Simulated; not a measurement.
**YSi2: a line through a two-coordinate scan**

How does the energy of YSi₂ (P6/mmm, No. 191; 3 atoms in the cell) vary with lattice constant a (and b), at lattice constant c = 4.000 Å?

Program: an electronic-structure code. Level of theory: DFT PBEsol, scalar-relativistic, plane waves, PAW. These are calculated values, not measurements.

## Step 1: Starting point

Symmetry: P6/mmm, No. 191, hexagonal system. Conventional cell: a = 4.062 Å, b = 4.062 Å, c = 3.902 Å, α = 90.00°, β = 90.00°, γ = 120.00°. Around Y (site symmetry 6/mmm) lie 12 Si at 3.05 Å. Around Si (site symmetry -6m2) lie 3 Si at 2.35 Å and 6 Y at 3.05 Å.

Coordinates:

```
CELL_PARAMETERS angstrom
4.06250 0.00000 0.00000
-2.03125 3.51822 0.00000
0.00000 0.00000 3.90238
ATOMIC_POSITIONS crystal
Y 0.00000 0.00000 0.00000
Si 0.33333 0.66667 0.50000
Si 0.66667 0.33333 0.50000
```

This cell was relaxed beforehand with the same method: volume 18.59 Å³/atom, gap on the mesh none (metal).

## Step 2: Plan of the line

The energy is mapped over the lattice constants a and c of the conventional cell.

- lattice constant a (and b): 9 values from 3.859 to 4.266 Å
- lattice constant c: 9 values from 3.707 to 4.098 Å

Nothing else is relaxed (symmetry fixes all fractional coordinates). Energies count from the relaxed crystal. Points are written as (first, second).

## Step 3: The run at (3.859 Å, 4.000 Å)

The input, input.yaml:

```yaml
crystal:
  lattice:
    - [3.8594, 0.0, 0.0]
    - [-1.9297, 3.3423384434, 0.0]
    - [0.0, 0.0, 3.9999]
  atoms:
    - { symbol: "Y", position: [0.0, 0.0, 0.0] }
    - { symbol: Si, position: [0.3333333333, 0.6666666667, 0.5] }
    - { symbol: Si, position: [0.6666666667, 0.3333333333, 0.5] }
basis:
  ecutwfc: 420
kpoints:
  mp_grid: { grid: [12, 12, 10] }
hamiltonian:
  xc: pbesol
scf:
  occupations: { method: methfessel_paxton, width: 0.35 }
output:
  forces: true
  stress: true
  eigenvalues: true
```

Command:

```console
$ dft run input.yaml --threads 1 --pin off --max-ram 2048MiB --backend cpu --events-out ev --progress --plain --runs-dir out
```

Log (excerpt; [...] marks lines left out):

```text
Warning: RAYON_NUM_THREADS=1 ignored (pool sized by the plan → 1); use --threads N
[...]
Pseudopotentials: kind: paw
Pseudopotential: Y, paw, valence charge 11, recommended cutoff 420 eV (normal), Y.paw
Pseudopotential: Si, paw, valence charge 4, recommended cutoff 420 eV (normal), Si.paw
Functional definition: PBEsol
[...]
Crystal: 3 atoms, lattice volume = 51.596 Å³
Basis set: ecut = 420 eV, 1021 PW (Γ), exchange–correlation on 54×54×54 points (8 copies of the dense FFT grid, shifted against one another)
Bands: 14, of which v1, the nominal top of the filled ones, is band 10 counted from 1 (9 counted from 0)
Symmetry: 24 space group operations
Space group: P6/mmm (ITA 191), of the structure as read, at distance tolerance 3.7e-5 Å
k-points: 114 of 1440
[...]
SCF iter   1: F=—  HF=-5039.703839 eV  |F-HF|=—  |Δ(HF+E_count)|=         —  Δρ=2.53e-3  dr2=5.38e-3  ethr=1.77e-3  ⟨swp⟩=4.6  Hψ=8607  notcnv=0
[...]
SCF iter   7: F=-5039.702154 eV  HF=-5039.702154 eV  |F-HF|=1.35e-8  |Δ(HF+E_count)|=   9.71e-8  S|Δr|=    0.00e0  Δρ=3.76e-6  dr2=1.76e-8  ethr=5.26e-10  ⟨swp⟩=4.3  Hψ=5358  notcnv=0
[...]
SCF converged after 7 iterations
Stability not checked: this state was not tested for a lower state beside it, because cold or Methfessel-Paxton smearing, or corrected tetrahedra, fill the levels in a way that the test cannot read (fill_not_monotonic; see scf.lower_state_search)
Free energy (F): -5039.702154 eV
[...]
E sigma→0 (E₀):  -5039.700155 eV
Entropy (-TS):   -0.007995 eV (-2.665 meV/atom)
Fermi energy:    12.323323 eV
[...]
--- Forces (eV/Å), atoms counted from 1 ---
  atom   1  Y      0.00000000    -0.00000000     0.00000000
  atom   2  Si     0.00000000     0.00000000     0.00000000
  atom   3  Si    -0.00000000    -0.00000000     0.00000000
[...]
--- Stress (GPa, compression-positive) ---
       14.486183       0.000000       0.000000
       -0.000000      14.486183       0.000000
        0.000000       0.000000       2.510644
  P = ⅓ Tr σ = 10.4943 GPa (104.943 kbar)
--- Band table (eV; the first three rows and the last of 114) ---
  k-point 0: bands = ["-29.9726", "-10.1123", "-9.9840", "-9.9840", "-0.6026", "8.7897", "8.7897", "9.4922", "10.3453", "12.1402", "13.4624", "13.4624", "14.9221", "14.9221"]
[...]
```

Run time: 3.5 s. Hardware: 1 thread of Arm Neoverse V2, shared host; peak memory 0.35 GiB.

On the map this point reads 72 meV/atom.

## Step 4: Grid point (3.910 Å, 4.000 Å)

Edit input.yaml of step 3 so:

```diff
@@ -2,4 +2,4 @@
   lattice:
-    - [3.8594, 0.0, 0.0]
-    - [-1.9297, 3.3423384434, 0.0]
+    - [3.9102, 0.0, 0.0]
+    - [-1.9551, 3.3863325339, 0.0]
     - [0.0, 0.0, 3.9999]
```

Command:

```console
$ dft run input.yaml --threads 1 --pin off --max-ram 2048MiB --backend cpu --events-out ev --progress --plain --runs-dir out
```

Log (excerpt; [...] marks lines left out):

```text
Warning: RAYON_NUM_THREADS=1 ignored (pool sized by the plan → 1); use --threads N
[...]
[... 4 set-up lines as earlier in the session ...]
[...]
Crystal: 3 atoms, lattice volume = 52.964 Å³
Basis set: ecut = 420 eV, 1057 PW (Γ), exchange–correlation on 54×54×54 points (8 copies of the dense FFT grid, shifted against one another)
Bands: 14, of which v1, the nominal top of the filled ones, is band 10 counted from 1 (9 counted from 0)
[... 1 set-up line as earlier in the session ...]
Space group: P6/mmm (ITA 191), of the structure as read, at distance tolerance 3.8e-5 Å
k-points: 114 of 1440
[...]
SCF iter   1: F=—  HF=-5039.805782 eV  |F-HF|=—  |Δ(HF+E_count)|=         —  Δρ=2.51e-3  dr2=5.67e-3  ethr=1.77e-3  ⟨swp⟩=4.6  Hψ=8582  notcnv=0
[...]
SCF converged after 7 iterations
Stability not checked: this state was not tested for a lower state beside it, because cold or Methfessel-Paxton smearing, or corrected tetrahedra, fill the levels in a way that the test cannot read (fill_not_monotonic; see scf.lower_state_search)
Free energy (F): -5039.803983 eV
[...]
E sigma→0 (E₀):  -5039.801829 eV
Entropy (-TS):   -0.008615 eV (-2.872 meV/atom)
Fermi energy:    11.952731 eV
[...]
--- Forces (eV/Å), atoms counted from 1 ---
  atom   1  Y      0.00000000    -0.00000000     0.00000000
  atom   2  Si     0.00000000    -0.00000000     0.00000000
  atom   3  Si     0.00000000     0.00000000     0.00000000
[...]
--- Stress (GPa, compression-positive) ---
        9.541853       0.000000       0.000000
        0.000000       9.541853       0.000000
        0.000000       0.000000       0.759242
  P = ⅓ Tr σ = 6.6143 GPa (66.143 kbar)
--- Band table (eV; the first three rows and the last of 114) ---
  k-point 0: bands = ["-30.4096", "-10.5211", "-10.4247", "-10.4247", "-0.7730", "8.4442", "8.4442", "9.2557", "10.1019", "11.5113", "13.0669", "13.0669", "14.5224", "14.5224"]
[...]
```

It took 4.6 s on 1 thread of Arm Neoverse V2, shared host; peak memory 0.36 GiB.

On the map this point reads 38 meV/atom.

## Step 5: The run at (3.961 Å, 4.000 Å)

Edit input.yaml of step 4 so:

```diff
@@ -2,4 +2,4 @@
   lattice:
-    - [3.9102, 0.0, 0.0]
-    - [-1.9551, 3.3863325339, 0.0]
+    - [3.9609, 0.0, 0.0]
+    - [-1.98045, 3.4302400219, 0.0]
     - [0.0, 0.0, 3.9999]
```

Command:

```console
$ dft run input.yaml --threads 1 --pin off --max-ram 2048MiB --backend cpu --events-out ev --progress --plain --runs-dir out
```

Log (excerpt; [...] marks lines left out):

```text
[...]
SCF converged after 7 iterations
Stability not checked: this state was not tested for a lower state beside it, because cold or Methfessel-Paxton smearing, or corrected tetrahedra, fill the levels in a way that the test cannot read (fill_not_monotonic; see scf.lower_state_search)
Free energy (F): -5039.868044 eV
[...]
E sigma→0 (E₀):  -5039.866021 eV
Entropy (-TS):   -0.008095 eV (-2.698 meV/atom)
Fermi energy:    11.591043 eV
[...]
--- Forces (eV/Å), atoms counted from 1 ---
  atom   1  Y      0.00000000     0.00000000     0.00000000
  atom   2  Si     0.00000000     0.00000000     0.00000000
  atom   3  Si    -0.00000000    -0.00000000     0.00000000
[...]
--- Stress (GPa, compression-positive) ---
        5.435548       0.000000       0.000000
        0.000000       5.435548       0.000000
        0.000000       0.000000      -0.858755
  P = ⅓ Tr σ = 3.3374 GPa (33.374 kbar)
--- Band table (eV; the first three rows and the last of 114) ---
  k-point 0: bands = ["-30.8390", "-10.9246", "-10.8556", "-10.8556", "-0.9343", "8.1166", "8.1166", "9.0332", "9.8677", "10.9078", "12.6838", "12.6838", "14.1351", "14.1351"]
[...]
```

Wall time 3.6 s (1 thread of Arm Neoverse V2, shared host); peak memory 0.35 GiB.

Energy on the map's scale: 17 meV/atom.

## Step 6: The run at (4.012 Å, 4.000 Å)

Edit input.yaml of step 5 so:

```diff
@@ -2,4 +2,4 @@
   lattice:
-    - [3.9609, 0.0, 0.0]
-    - [-1.98045, 3.4302400219, 0.0]
+    - [4.0117, 0.0, 0.0]
+    - [-2.00585, 3.4742341124, 0.0]
     - [0.0, 0.0, 3.9999]
```

Command:

```console
$ dft run input.yaml --threads 1 --pin off --max-ram 2048MiB --backend cpu --events-out ev --progress --plain --runs-dir out
```

Log (excerpt; [...] marks lines left out):

```text
Warning: RAYON_NUM_THREADS=1 ignored (pool sized by the plan → 1); use --threads N
[...]
[... 4 set-up lines as earlier in the session ...]
[...]
Crystal: 3 atoms, lattice volume = 55.749 Å³
Basis set: ecut = 420 eV, 1081 PW (Γ), exchange–correlation on 54×54×54 points (8 copies of the dense FFT grid, shifted against one another)
Bands: 14, of which v1, the nominal top of the filled ones, is band 10 counted from 1 (9 counted from 0)
[... 2 set-up lines as earlier in the session ...]
k-points: 114 of 1440
[...]
SCF iter   1: F=—  HF=-5039.901515 eV  |F-HF|=—  |Δ(HF+E_count)|=         —  Δρ=2.35e-3  dr2=5.12e-3  ethr=1.77e-3  ⟨swp⟩=4.6  Hψ=8606  notcnv=0
[...]
SCF converged after 7 iterations
Stability not checked: this state was not tested for a lower state beside it, because cold or Methfessel-Paxton smearing, or corrected tetrahedra, fill the levels in a way that the test cannot read (fill_not_monotonic; see scf.lower_state_search)
Free energy (F): -5039.899835 eV
[...]
E sigma→0 (E₀):  -5039.898221 eV
Entropy (-TS):   -0.006458 eV (-2.153 meV/atom)
Fermi energy:    11.238833 eV
[...]
--- Forces (eV/Å), atoms counted from 1 ---
  atom   1  Y      0.00000000     0.00000000     0.00000000
  atom   2  Si    -0.00000000     0.00000000     0.00000000
  atom   3  Si    -0.00000000    -0.00000000     0.00000000
[...]
--- Stress (GPa, compression-positive) ---
        1.915473       0.000000       0.000000
       -0.000000       1.915473       0.000000
        0.000000       0.000000      -2.272539
  P = ⅓ Tr σ = 0.5195 GPa (5.195 kbar)
--- Band table (eV; the first three rows and the last of 114) ---
  k-point 0: bands = ["-31.2602", "-11.3218", "-11.2766", "-11.2766", "-1.0881", "7.8038", "7.8038", "8.8224", "9.6410", "10.3251", "12.3112", "12.3112", "13.7596", "13.7596"]
[...]
```

Wall time 3.7 s (1 thread of Arm Neoverse V2, shared host); peak memory 0.35 GiB.

On the map this point reads 7 meV/atom.

## Step 7: The run at (4.062 Å, 4.000 Å)

Edit input.yaml of step 6 so:

```diff
@@ -2,4 +2,4 @@
   lattice:
-    - [4.0117, 0.0, 0.0]
-    - [-2.00585, 3.4742341124, 0.0]
+    - [4.0624960435, 0.0, 0.0]
+    - [-2.0312480217, 3.5182247765, 0.0]
     - [0.0, 0.0, 3.9999]
```

Command:

```console
$ dft run input.yaml --threads 1 --pin off --max-ram 2048MiB --backend cpu --events-out ev --progress --plain --runs-dir out
```

Log (excerpt; [...] marks lines left out):

```text
[...]
SCF converged after 7 iterations
Stability not checked: this state was not tested for a lower state beside it, because cold or Methfessel-Paxton smearing, or corrected tetrahedra, fill the levels in a way that the test cannot read (fill_not_monotonic; see scf.lower_state_search)
Free energy (F): -5039.902910 eV
[...]
E sigma→0 (E₀):  -5039.901610 eV
Entropy (-TS):   -0.005199 eV (-1.733 meV/atom)
Fermi energy:    10.896994 eV
[...]
--- Forces (eV/Å), atoms counted from 1 ---
  atom   1  Y      0.00000000     0.00000000     0.00000000
  atom   2  Si    -0.00000000     0.00000000     0.00000000
  atom   3  Si     0.00000000    -0.00000000     0.00000000
[...]
--- Stress (GPa, compression-positive) ---
       -1.143335      -0.000000       0.000000
       -0.000000      -1.143335       0.000000
        0.000000       0.000000      -3.475140
  P = ⅓ Tr σ = -1.9206 GPa (-19.206 kbar)
--- Band table (eV; the first three rows and the last of 114) ---
  k-point 0: bands = ["-31.6713", "-11.7107", "-11.6863", "-11.6863", "-1.2348", "7.5054", "7.5054", "8.6223", "9.4218", "9.7630", "11.9497", "11.9497", "13.3966", "13.3966"]
[...]
```

Wall time 4.9 s (1 thread of Arm Neoverse V2, shared host); peak memory 0.36 GiB.

Energy on the map's scale: 5 meV/atom.

## Step 8: The run at (4.113 Å, 4.000 Å)

Edit input.yaml of step 7 so:

```diff
@@ -2,4 +2,4 @@
   lattice:
-    - [4.0624960435, 0.0, 0.0]
-    - [-2.0312480217, 3.5182247765, 0.0]
+    - [4.1133, 0.0, 0.0]
+    - [-2.05665, 3.5622222934, 0.0]
     - [0.0, 0.0, 3.9999]
```

Command:

```console
$ dft run input.yaml --threads 1 --pin off --max-ram 2048MiB --backend cpu --events-out ev --progress --plain --runs-dir out
```

Log (excerpt; [...] marks lines left out):

```text
[...]
SCF converged after 6 iterations
Stability not checked: this state was not tested for a lower state beside it, because cold or Methfessel-Paxton smearing, or corrected tetrahedra, fill the levels in a way that the test cannot read (fill_not_monotonic; see scf.lower_state_search)
Free energy (F): -5039.880474 eV
[...]
E sigma→0 (E₀):  -5039.879320 eV
Entropy (-TS):   -0.004617 eV (-1.539 meV/atom)
Fermi energy:    10.564334 eV
[...]
--- Forces (eV/Å), atoms counted from 1 ---
  atom   1  Y      0.00000000    -0.00000000     0.00000000
  atom   2  Si     0.00000000     0.00000000     0.00000000
  atom   3  Si     0.00000000    -0.00000000     0.00000000
[...]
--- Stress (GPa, compression-positive) ---
       -3.778014       0.000000       0.000000
        0.000000      -3.778014       0.000000
        0.000000       0.000000      -4.510567
  P = ⅓ Tr σ = -4.0222 GPa (-40.222 kbar)
--- Band table (eV; the first three rows and the last of 114) ---
  k-point 0: bands = ["-32.0728", "-12.0917", "-12.0853", "-12.0853", "-1.3749", "7.2204", "7.2204", "8.4322", "9.2091", "9.2209", "11.5984", "11.5984", "13.0453", "13.0453"]
[...]
```

It took 3.8 s on 1 thread of Arm Neoverse V2, shared host; peak memory 0.36 GiB.

On the map this point reads 13 meV/atom.

## Step 9: Point (4.164 Å, 4.000 Å)

Edit input.yaml of step 8 so:

```diff
@@ -2,4 +2,4 @@
   lattice:
-    - [4.1133, 0.0, 0.0]
-    - [-2.05665, 3.5622222934, 0.0]
+    - [4.1641, 0.0, 0.0]
+    - [-2.08205, 3.6062163839, 0.0]
     - [0.0, 0.0, 3.9999]
```

Command:

```console
$ dft run input.yaml --threads 1 --pin off --max-ram 2048MiB --backend cpu --events-out ev --progress --plain --runs-dir out
```

Log (excerpt; [...] marks lines left out):

```text
Warning: RAYON_NUM_THREADS=1 ignored (pool sized by the plan → 1); use --threads N
[...]
[... 4 set-up lines as earlier in the session ...]
[...]
Crystal: 3 atoms, lattice volume = 60.065 Å³
Basis set: ecut = 420 eV, 1171 PW (Γ), exchange–correlation on 60×60×54 points (8 copies of the dense FFT grid, shifted against one another)
Bands: 14, of which v1, the nominal top of the filled ones, is band 10 counted from 1 (9 counted from 0)
[... 1 set-up line as earlier in the session ...]
Space group: P6/mmm (ITA 191), of the structure as read, at distance tolerance 3.9e-5 Å
k-points: 114 of 1440
[...]
SCF iter   1: F=—  HF=-5039.836706 eV  |F-HF|=—  |Δ(HF+E_count)|=         —  Δρ=2.08e-3  dr2=3.61e-3  ethr=1.77e-3  ⟨swp⟩=4.6  Hψ=8584  notcnv=0
[...]
SCF converged after 6 iterations
Stability not checked: this state was not tested for a lower state beside it, because cold or Methfessel-Paxton smearing, or corrected tetrahedra, fill the levels in a way that the test cannot read (fill_not_monotonic; see scf.lower_state_search)
Free energy (F): -5039.835616 eV
[...]
E sigma→0 (E₀):  -5039.834483 eV
Entropy (-TS):   -0.004530 eV (-1.510 meV/atom)
Fermi energy:    10.240781 eV
[...]
--- Forces (eV/Å), atoms counted from 1 ---
  atom   1  Y     -0.00000000     0.00000000     0.00000000
  atom   2  Si     0.00000000     0.00000000     0.00000000
  atom   3  Si     0.00000000    -0.00000000     0.00000000
[...]
--- Stress (GPa, compression-positive) ---
       -6.030001       0.000000      -0.000000
        0.000000      -6.030001      -0.000000
       -0.000000      -0.000000      -5.394959
  P = ⅓ Tr σ = -5.8183 GPa (-58.183 kbar)
--- Band table (eV; the first three rows and the last of 114) ---
  k-point 0: bands = ["-32.4651", "-12.4743", "-12.4743", "-12.4651", "-1.5084", "6.9485", "6.9485", "8.2516", "8.6985", "9.0021", "11.2575", "11.2575", "12.7047", "12.7047"]
[...]
```

Wall time 4.1 s (1 thread of Arm Neoverse V2, shared host); peak memory 0.36 GiB.

On the map this point reads 28 meV/atom.

## Step 10: The run at (4.215 Å, 4.000 Å)

Edit input.yaml of step 9 so:

```diff
@@ -2,4 +2,4 @@
   lattice:
-    - [4.1641, 0.0, 0.0]
-    - [-2.08205, 3.6062163839, 0.0]
+    - [4.2148, 0.0, 0.0]
+    - [-2.1074, 3.6501238719, 0.0]
     - [0.0, 0.0, 3.9999]
```

Command:

```console
$ dft run input.yaml --threads 1 --pin off --max-ram 2048MiB --backend cpu --events-out ev --progress --plain --runs-dir out
```

Log (excerpt; [...] marks lines left out):

```text
[...]
SCF converged after 6 iterations
Stability not checked: this state was not tested for a lower state beside it, because cold or Methfessel-Paxton smearing, or corrected tetrahedra, fill the levels in a way that the test cannot read (fill_not_monotonic; see scf.lower_state_search)
Free energy (F): -5039.771027 eV
[...]
E sigma→0 (E₀):  -5039.769899 eV
Entropy (-TS):   -0.004508 eV (-1.503 meV/atom)
Fermi energy:    9.927436 eV
[...]
--- Forces (eV/Å), atoms counted from 1 ---
  atom   1  Y     -0.00000000    -0.00000000     0.00000000
  atom   2  Si     0.00000000    -0.00000000     0.00000000
  atom   3  Si     0.00000000     0.00000000    -0.00000000
[...]
--- Stress (GPa, compression-positive) ---
       -7.990501       0.000000      -0.000000
       -0.000000      -7.990501      -0.000000
       -0.000000      -0.000000      -6.149374
  P = ⅓ Tr σ = -7.3768 GPa (-73.768 kbar)
--- Band table (eV; the first three rows and the last of 114) ---
  k-point 0: bands = ["-32.8470", "-12.8523", "-12.8523", "-12.8295", "-1.6362", "6.6888", "6.6888", "8.0796", "8.1953", "8.8007", "10.9270", "10.9270", "12.3756", "12.3756"]
[...]
```

It took 4.3 s on 1 thread of Arm Neoverse V2, shared host; peak memory 0.37 GiB.

That is 49 meV/atom from the zero.

## Step 11: The run at (4.266 Å, 4.000 Å)

Edit input.yaml of step 10 so:

```diff
@@ -2,4 +2,4 @@
   lattice:
-    - [4.2148, 0.0, 0.0]
-    - [-2.1074, 3.6501238719, 0.0]
+    - [4.2656, 0.0, 0.0]
+    - [-2.1328, 3.6941179624, 0.0]
     - [0.0, 0.0, 3.9999]
```

Command:

```console
$ dft run input.yaml --threads 1 --pin off --max-ram 2048MiB --backend cpu --events-out ev --progress --plain --runs-dir out
```

Log (excerpt; [...] marks lines left out):

```text
[...]
SCF converged after 6 iterations
Stability not checked: this state was not tested for a lower state beside it, because cold or Methfessel-Paxton smearing, or corrected tetrahedra, fill the levels in a way that the test cannot read (fill_not_monotonic; see scf.lower_state_search)
Free energy (F): -5039.688316 eV
[...]
E sigma→0 (E₀):  -5039.687177 eV
Entropy (-TS):   -0.004555 eV (-1.518 meV/atom)
Fermi energy:    9.622578 eV
[...]
--- Forces (eV/Å), atoms counted from 1 ---
  atom   1  Y      0.00000000     0.00000000     0.00000000
  atom   2  Si     0.00000000     0.00000000     0.00000000
  atom   3  Si     0.00000000    -0.00000000     0.00000000
[...]
--- Stress (GPa, compression-positive) ---
       -9.730738       0.000000      -0.000000
        0.000000      -9.730738      -0.000000
       -0.000000      -0.000000      -6.800852
  P = ⅓ Tr σ = -8.7541 GPa (-87.541 kbar)
--- Band table (eV; the first three rows and the last of 114) ---
  k-point 0: bands = ["-33.2194", "-13.2204", "-13.2204", "-13.1857", "-1.7594", "6.4390", "6.4390", "7.7079", "7.9145", "8.6038", "10.6048", "10.6048", "12.0565", "12.0565"]
[...]
```

It took 5.5 s on 1 thread of Arm Neoverse V2, shared host; peak memory 0.37 GiB.

That is 77 meV/atom from the zero.

## Step 12: The line in numbers

```
lattice constant a (and b) (Å)  step  energy (meV/atom)  slope (meV/atom per Å)  pressure (GPa)
                         3.859     3                 72                    −806            10.5
                         3.910     4                 38                    −538             6.6
                         3.961     5                 17                    −310             3.3
                         4.012     6                  7                    −111             0.5
                         4.062     7                  5                      67            −1.9
                         4.113     8                 13                     224            −4.0
                         4.164     9                 28                     362            −5.8
                         4.215    10                 49                     485            −7.4
                         4.266    11                 77                     598            −8.8
```

Energies count from the relaxed crystal. Slopes come from the forces and the stress, not from differences of energies.

What this shows: The lowest point of the line is at 4.062 Å, 5 meV/atom from the zero. Energies and slopes round the minimum, fitted together, put the minimum at 4.0427 Å, with a curvature of about 3500 meV/atom per Å². The highest point, at 4.266 Å, lies 72 meV/atom above the lowest. This is one cut through a surface in two coordinates; the map's lowest point lies off it.
